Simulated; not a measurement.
# MgSe: stress in a strained cell

MgSe is deformed so: equal xx and yy strain of -1 %. What stress and forces result, by LAPW, PAW and all-electron datasets made for the crystal?

Program: an electronic-structure code. Level of theory: DFT PBEsol, scalar-relativistic. These are calculated values, not measurements.

## Step 1: Starting point

It takes space group P6_3mc (No. 186, hexagonal). Conventional cell: a = 4.221 Å, b = 4.221 Å, c = 6.817 Å, α = 90.00°, β = 90.00°, γ = 120.00°. Mg (site symmetry 3m) has 4 Se at 2.57 to 2.58 Å as nearest neighbours. Se (site symmetry 3m) is surrounded by 4 Mg at 2.57 to 2.58 Å.

As a file:

```cif
data_structure
_symmetry_space_group_name_H-M 'P 1'
_symmetry_Int_Tables_number 1
_cell_length_a 4.2215
_cell_length_b 4.2215
_cell_length_c 6.8167
_cell_angle_alpha 90.000
_cell_angle_beta 90.000
_cell_angle_gamma 120.000
_cell_volume 105.20
loop_
_atom_site_label
_atom_site_type_symbol
_atom_site_fract_x
_atom_site_fract_y
_atom_site_fract_z
_atom_site_occupancy
Mg1 Mg 0.66667 0.33333 0.49831 1
Mg2 Mg 0.33333 0.66667 0.99831 1
Se1 Se 0.66667 0.33333 0.87669 1
Se2 Se 0.33333 0.66667 0.37669 1
```

Atoms are numbered in the order of the input: Mg1, Mg2, Se3, Se4.

## Step 2: The deformed structure

Space group P6_3mc before, P6_3mc after.

## Step 3: LAPW, all electrons

Contents of input.yaml:

```yaml
crystal:
  lattice:
    - [4.1792525412, 0.0, 0.0]
    - [-2.0896262706, 3.6193388695, 0.0]
    - [0.0, 0.0, 6.81671783]
  atoms:
    - { symbol: Mg, position: [0.6666666667, 0.3333333333, 0.49831224] }
    - { symbol: Mg, position: [0.3333333333, 0.6666666667, 0.99831224] }
    - { symbol: Se, position: [0.6666666667, 0.3333333333, 0.87668776] }
    - { symbol: Se, position: [0.3333333333, 0.6666666667, 0.37668776] }
kpoints:
  mp_grid: { grid: [7, 7, 4] }
  band_path:
    path:
      - [0.0, 0.0, 0.0]
      - [0.5, 0.0, 0.0]
      - [0.3333333333, 0.3333333333, 0.0]
      - [0.0, 0.0, 0.0]
      - [0.0, 0.0, 0.5]
      - [0.5, 0.0, 0.5]
      - [0.3333333333, 0.3333333333, 0.5]
      - [0.0, 0.0, 0.5]
      - [0.5, 0.0, 0.5]
    npoints: 5
scf:
  occupations: { method: fermi_dirac, width: 0.01 }
hamiltonian:
  xc: pbesol
  pseudopotentials: { kind: all_electron, lapw: { basis_error: 0.0005 } }
output:
  forces: true
  stress: true
  eigenvalues: true
```

The run is started by

```sh
dft run input.yaml --threads 1 --pin off --max-ram 6144MiB --backend cpu --events-out ev --progress --plain --runs-dir out
```

The log of the run, cut to the lines that bear on the results:

```text
LAPW: plane waves up to 8.131 Å⁻¹, error target 5.0e-4 eV per atom; small_component_spin mean_spin; Mg in spheres of 1.209 Å, 10 of its electrons in bands, Dirac shells []; Se in spheres of 1.342 Å, 24 of its electrons in bands, Dirac shells []
[...]
Pseudopotentials: kind: all_electron
Pseudopotential: Mg, LAPW, valence charge 10, Koelling and Harmon's equation, gaussian nucleus
Pseudopotential: Se, LAPW, valence charge 24, Koelling and Harmon's equation, gaussian nucleus
Functional definition: PBEsol
[...]
Crystal: 4 atoms, lattice volume = 103.111 Å³
Basis set: ecut = 251.91456222514387 eV, 941 PW (Γ), exchange–correlation at level 2
Bands: 41, of which v1, the nominal top of the filled ones, is band 34 counted from 1 (33 counted from 0)
Symmetry: 12 space group operations
Space group: P63mc (ITA 186), of the structure as read, at distance tolerance 4.7e-5 Å
k-points: 24 of 196 (time reversal used)
[...]
SCF iter   1: F=—  HF=-143046.430658 eV  |F-HF|=—  |Δ(HF+E_count)|=         —  Δρ=3.07e-2  dr2=1.94e0  ethr=2.85e-3  ⟨swp⟩=2.0  Hψ=6375  notcnv=0
[...]
the basis was enlarged: its passes take 276.6 KiB over the memory plan, 1 of 1 planned eigensolver slots
[...]
SCF iter   8: F=-143045.780524 eV  HF=-143045.780524 eV  |F-HF|=8.43e-8  |Δ(HF+E_count)|=   6.18e-6  Δρ=6.75e-6  dr2=5.92e-8  ethr=5.56e-9  ⟨swp⟩=3.0  Hψ=3018  notcnv=0
[...]
NSCF: frozen V_eff on 41 k-points
SCF converged after 8 iterations
Free energy (F): -143045.780524 eV
[...]
E sigma→0 (E₀):  -143045.780524 eV
Fermi energy:    5.772649 eV
[...]
--- Forces (eV/Å), atoms counted from 1 ---
  atom   1  Mg     0.00000000     0.00000000     0.05779607
  atom   2  Mg     0.00000000    -0.00000000     0.05779607
  atom   3  Se     0.00000000     0.00000000    -0.05783095
  atom   4  Se     0.00000000    -0.00000000    -0.05783095
[...]
--- Stress (GPa, compression-positive) ---
        1.039142       0.000000       0.000000
        0.000000       1.039142       0.000000
        0.000000       0.000000       0.083342
  P = ⅓ Tr σ = 0.7205 GPa (7.205 kbar)
--- Band table (eV; the first three rows and the last of 24) ---
[...]
```

Wall time 52 s (1 thread of Arm Neoverse V2, shared host); peak memory 0.37 GiB.

In short: pressure 0.72 GPa; gap 2.62 eV, direct at Γ; largest force 0.058 eV/Å.

## Step 4: PAW on the default files

Contents of input.yaml:

```yaml
crystal:
  lattice:
    - [4.1792525412, 0.0, 0.0]
    - [-2.0896262706, 3.6193388695, 0.0]
    - [0.0, 0.0, 6.81671783]
  atoms:
    - { symbol: Mg, position: [0.6666666667, 0.3333333333, 0.49831224] }
    - { symbol: Mg, position: [0.3333333333, 0.6666666667, 0.99831224] }
    - { symbol: Se, position: [0.6666666667, 0.3333333333, 0.87668776] }
    - { symbol: Se, position: [0.3333333333, 0.6666666667, 0.37668776] }
kpoints:
  mp_grid: { grid: [7, 7, 4] }
scf:
  occupations: { method: fermi_dirac, width: 0.01 }
hamiltonian:
  xc: pbesol
  pseudopotentials: { kind: paw }
output:
  forces: true
  stress: true
  eigenvalues: true
  efg: { contact_densities: true }
```

The run is started by

```sh
dft run input.yaml --threads 1 --pin off --max-ram 6144MiB --backend cpu --events-out ev --progress --plain --runs-dir out
```

The log of the run, cut to the lines that bear on the results:

```text
[...]
Pseudopotentials: kind: paw
Pseudopotential: Mg, paw, valence charge 10, recommended cutoff 420 eV (normal)
Pseudopotential: Se, paw, valence charge 16, recommended cutoff 420 eV (normal)
[... 1 set-up line as earlier in the session ...]
[...]
Crystal: 4 atoms, lattice volume = 103.111 Å³
Basis set: ecut = 420 eV, 1985 PW (Γ), exchange–correlation on 60×60×96 points (8 copies of the dense FFT grid, shifted against one another)
Bands: 32, of which v1, the nominal top of the filled ones, is band 26 counted from 1 (25 counted from 0)
[... 2 set-up lines as earlier in the session ...]
k-points: 24 of 196 (time reversal used)
[...]
SCF iter   1: F=—  HF=-14677.387755 eV  |F-HF|=—  |Δ(HF+E_count)|=         —  Δρ=2.07e-3  dr2=6.35e-3  ethr=1.77e-3  ⟨swp⟩=6.5  Hψ=3408  notcnv=0
[...]
--- Stress (GPa, compression-positive) ---
        1.052282       0.000000       0.000000
        0.000000       1.052282      -0.000000
        0.000000       0.000000       0.093707
  P = ⅓ Tr σ = 0.7328 GPa (7.328 kbar)
--- PAW observables at the nuclei: V_zz in 10²¹ V/m², potentials from the cell's mean, atoms counted from 1 ---
  atom   1  Mg V_zz =    +0.167719   η = 0.0000   by run symmetry: allowed
            electrostatic potential = -1099.004984 V   contact ρ = 7763.776412 e/Å³
  atom   2  Mg V_zz =    +0.167719   η = 0.0000   by run symmetry: allowed
            electrostatic potential = -1099.004984 V   contact ρ = 7763.776412 e/Å³
  atom   3  Se V_zz =    +0.419385   η = 0.0000   by run symmetry: allowed
            electrostatic potential = -4707.198529 V   contact ρ = 262383.898077 e/Å³
  atom   4  Se V_zz =    +0.419385   η = 0.0000   by run symmetry: allowed
            electrostatic potential = -4707.198529 V   contact ρ = 262383.898077 e/Å³
--- Band table (eV; the first three rows and the last of 24) ---
[...]
```

It took 7.2 s on 1 thread of Arm Neoverse V2, shared host; peak memory 0.36 GiB.

In short: pressure 0.73 GPa; gap on the k mesh 2.62 eV; largest force 0.058 eV/Å; Vzz Mg1 0.17 (η = 0.00), Se3 0.42 (η = 0.00) (10²¹ V/m²).

## Step 5: All-electron PAW on datasets made for the crystal

input.yaml: that of step 4 with these lines changed.

```diff
@@ -16,3 +16,3 @@
   xc: pbesol
-  pseudopotentials: { kind: paw }
+  pseudopotentials: { kind: all_electron, datasets: crystal }
 output:
```

The run is started by

```sh
dft run input.yaml --threads 1 --pin off --max-ram 6144MiB --backend cpu --events-out ev --progress --plain --runs-dir out
```

The log of the run, cut to the lines that bear on the results:

```text
[...]
[... 1 set-up line as earlier in the session ...]
Pseudopotential: Mg, paw, valence charge 10, recommended cutoff 160 eV (normal), Koelling and Harmon's equation, gaussian nucleus
Pseudopotential: Se, paw, valence charge 16, recommended cutoff 160 eV (normal), Koelling and Harmon's equation, gaussian nucleus
[... 1 set-up line as earlier in the session ...]
[...]
Crystal: 4 atoms, lattice volume = 103.111 Å³
Basis set: ecut = 160 eV, 465 PW (Γ), exchange–correlation on 40×40×64 points (8 copies of the dense FFT grid, shifted against one another)
Bands: 12, of which v1, the nominal top of the filled ones, is band 8 counted from 1 (7 counted from 0)
[... 2 set-up lines as earlier in the session ...]
k-points: 24 of 196 (time reversal used)
[...]
        0.000000       0.000000       0.080247
  P = ⅓ Tr σ = 0.7175 GPa (7.175 kbar)
  It holds what live shells' own plane waves past their cutoff add
--- PAW observables at the nuclei: V_zz in 10²¹ V/m², potentials from the cell's mean, atoms counted from 1 ---
  atom   1  Mg V_zz =    +0.185637   η = 0.0000   by run symmetry: allowed
            electrostatic potential = -1097.999550 V   contact ρ = 7768.107765 e/Å³
  atom   2  Mg V_zz =    +0.185637   η = 0.0000   by run symmetry: allowed
            electrostatic potential = -1097.999550 V   contact ρ = 7768.107765 e/Å³
  atom   3  Se V_zz =    +0.414813   η = 0.0000   by run symmetry: allowed
            electrostatic potential = -4705.538035 V   contact ρ = 262451.895341 e/Å³
  atom   4  Se V_zz =    +0.414813   η = 0.0000   by run symmetry: allowed
            electrostatic potential = -4705.538035 V   contact ρ = 262451.895341 e/Å³
--- Band table (eV; the first three rows and the last of 24) ---
  k-point 0: bands = ["-7.2796", "-6.6832", "1.1209", "3.9977", "3.9977", "4.4303", "4.4303", "4.4626", "7.0820", "8.4219"]
[...]
```

Run time: 8.7 s. Hardware: 1 thread of Arm Neoverse V2, shared host; peak memory 0.49 GiB.

This run gives: pressure 0.72 GPa; gap on the k mesh 2.62 eV; largest force 0.058 eV/Å; Vzz Mg1 0.19 (η = 0.00), Se3 0.41 (η = 0.00) (10²¹ V/m²).

## Step 6: Side by side

Stress (GPa, compression positive):

```csv
method,xx,yy,zz,yz,xz,xy
LAPW,1.04,1.04,0.08,0.00,0.00,0.00
PAW,1.05,1.05,0.09,0.00,0.00,0.00
crystal datasets,1.04,1.04,0.08,0.00,0.00,0.00
```

Forces (eV/Å):

```csv
atom,LAPW x,LAPW y,LAPW z,PAW x,PAW y,PAW z,crystal datasets x,crystal datasets y,crystal datasets z
Mg1,0.000,0.000,0.058,0.000,0.000,0.058,0.000,0.000,0.058
Mg2,0.000,0.000,0.058,0.000,0.000,0.058,0.000,0.000,0.058
Se3,0.000,0.000,-0.058,0.000,0.000,-0.058,0.000,0.000,-0.058
Se4,0.000,0.000,-0.058,0.000,0.000,-0.058,0.000,0.000,-0.058
```

| method | pressure (GPa) | gap on the k mesh (eV) | largest force (eV/Å) | Vzz Mg1 (10²¹ V/m²) | Vzz Se3 (10²¹ V/m²) | SCF cycles, all passes |
| --- | --- | --- | --- | --- | --- | --- |
| LAPW | 0.72 | 2.62 | 0.058 | – | – | 8 |
| PAW | 0.73 | 2.62 | 0.058 | 0.17 | 0.42 | 6 |
| crystal datasets | 0.72 | 2.62 | 0.058 | 0.19 | 0.41 | 8 |

## Step 7: Outcome

```
                                 quantity                                           value
                                 pressure  LAPW 0.72, PAW 0.73, crystal datasets 0.72 GPa
largest shear or deviatoric stress (LAPW)                                        0.64 GPa
```

The largest part of the stress beyond the pressure is 0.64 GPa in size, in the zz component; the atoms are carried along and not relaxed. No run of the undeformed cell stands beside it, so the pressure holds what the given cell had before the change. PAW: stress within 0.01 GPa of LAPW, forces within 1 meV/Å. Crystal datasets: stress within 0.01 GPa of LAPW, forces within 1 meV/Å.
